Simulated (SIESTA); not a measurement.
Crystal: InPt.

```
Pt In
1.0
     1.58244    0.91362    4.32863
    -1.58244    0.91362    4.32863
     0.00000   -1.82725    4.32863
Pt In
1 1
Direct
  0.00000 0.00000 0.00000
  0.50000 0.50000 0.50000
```

The cell comes from a database or a generator and needn't be the stable form of this composition.

| Quantity | Value |
| --- | --- |
| Program | SIESTA 5.4.2 |
| Task | single point |
| Functional | PBE |
| Potentials or basis | PseudoDojo 0.4 standard (PBE files) |
| Basis | DZP (energy shift 0.003 Ry; two zetas on semicore shells) |
| Grid cutoff | 800 Ry |
| Energy shift | 0.003 Ry |
| k mesh | 10 × 10 × 10 |
| Occupations | fermi-dirac, width 0.05 eV |
| Spin | no spin polarisation |

On this cell: pressure 0.4 GPa; largest force under 0.003 eV/Å; band gap on the k mesh none (metal or under the smearing width).

The same run follows on a disturbed copy (atoms moved at random, drawn with an rms of 0.05 Å):

```
CELL_PARAMETERS angstrom
1.58244 0.91362 4.32863
-1.58244 0.91362 4.32863
0.00000 -1.82725 4.32863
ATOMIC_POSITIONS crystal
Pt 0.96986 0.02138 0.00763
In 0.47725 0.51998 0.50635
```

Question: What does the disturbed cell give?

Answer: The energy (extrapolated to zero smearing) moves by +1.1 meV/atom; pressure 0.4 GPa; largest force 0.196 eV/Å; band gap on the k mesh none (metal or under the smearing width).

Forces on the atoms (eV/Å):
```
Pt   0.037  0.021  0.192
In  -0.037 -0.021 -0.192
```

Stress tensor (GPa, compression positive):
```
-0.25 -0.02  0.02
-0.02 -0.22  0.01
 0.02  0.01  1.78
```

Caveats: short orbitals over semicore shells can move pressures by several GPa; the basis of atomic orbitals isn't converged, which shifts pressures, moduli and gaps.

Time and hardware: of two timed runs behind this (PBE single point; inputs of 2 atoms), the shorter took 3.6 min of wall time and the longer 3.8 min, on one thread of Intel Xeon 6975P-C (Granite Rapids). Launch command of the longer: `siesta < InPt.fdf > InPt.out 2>&1`. The hosts were shared with other jobs, which can slow a run.
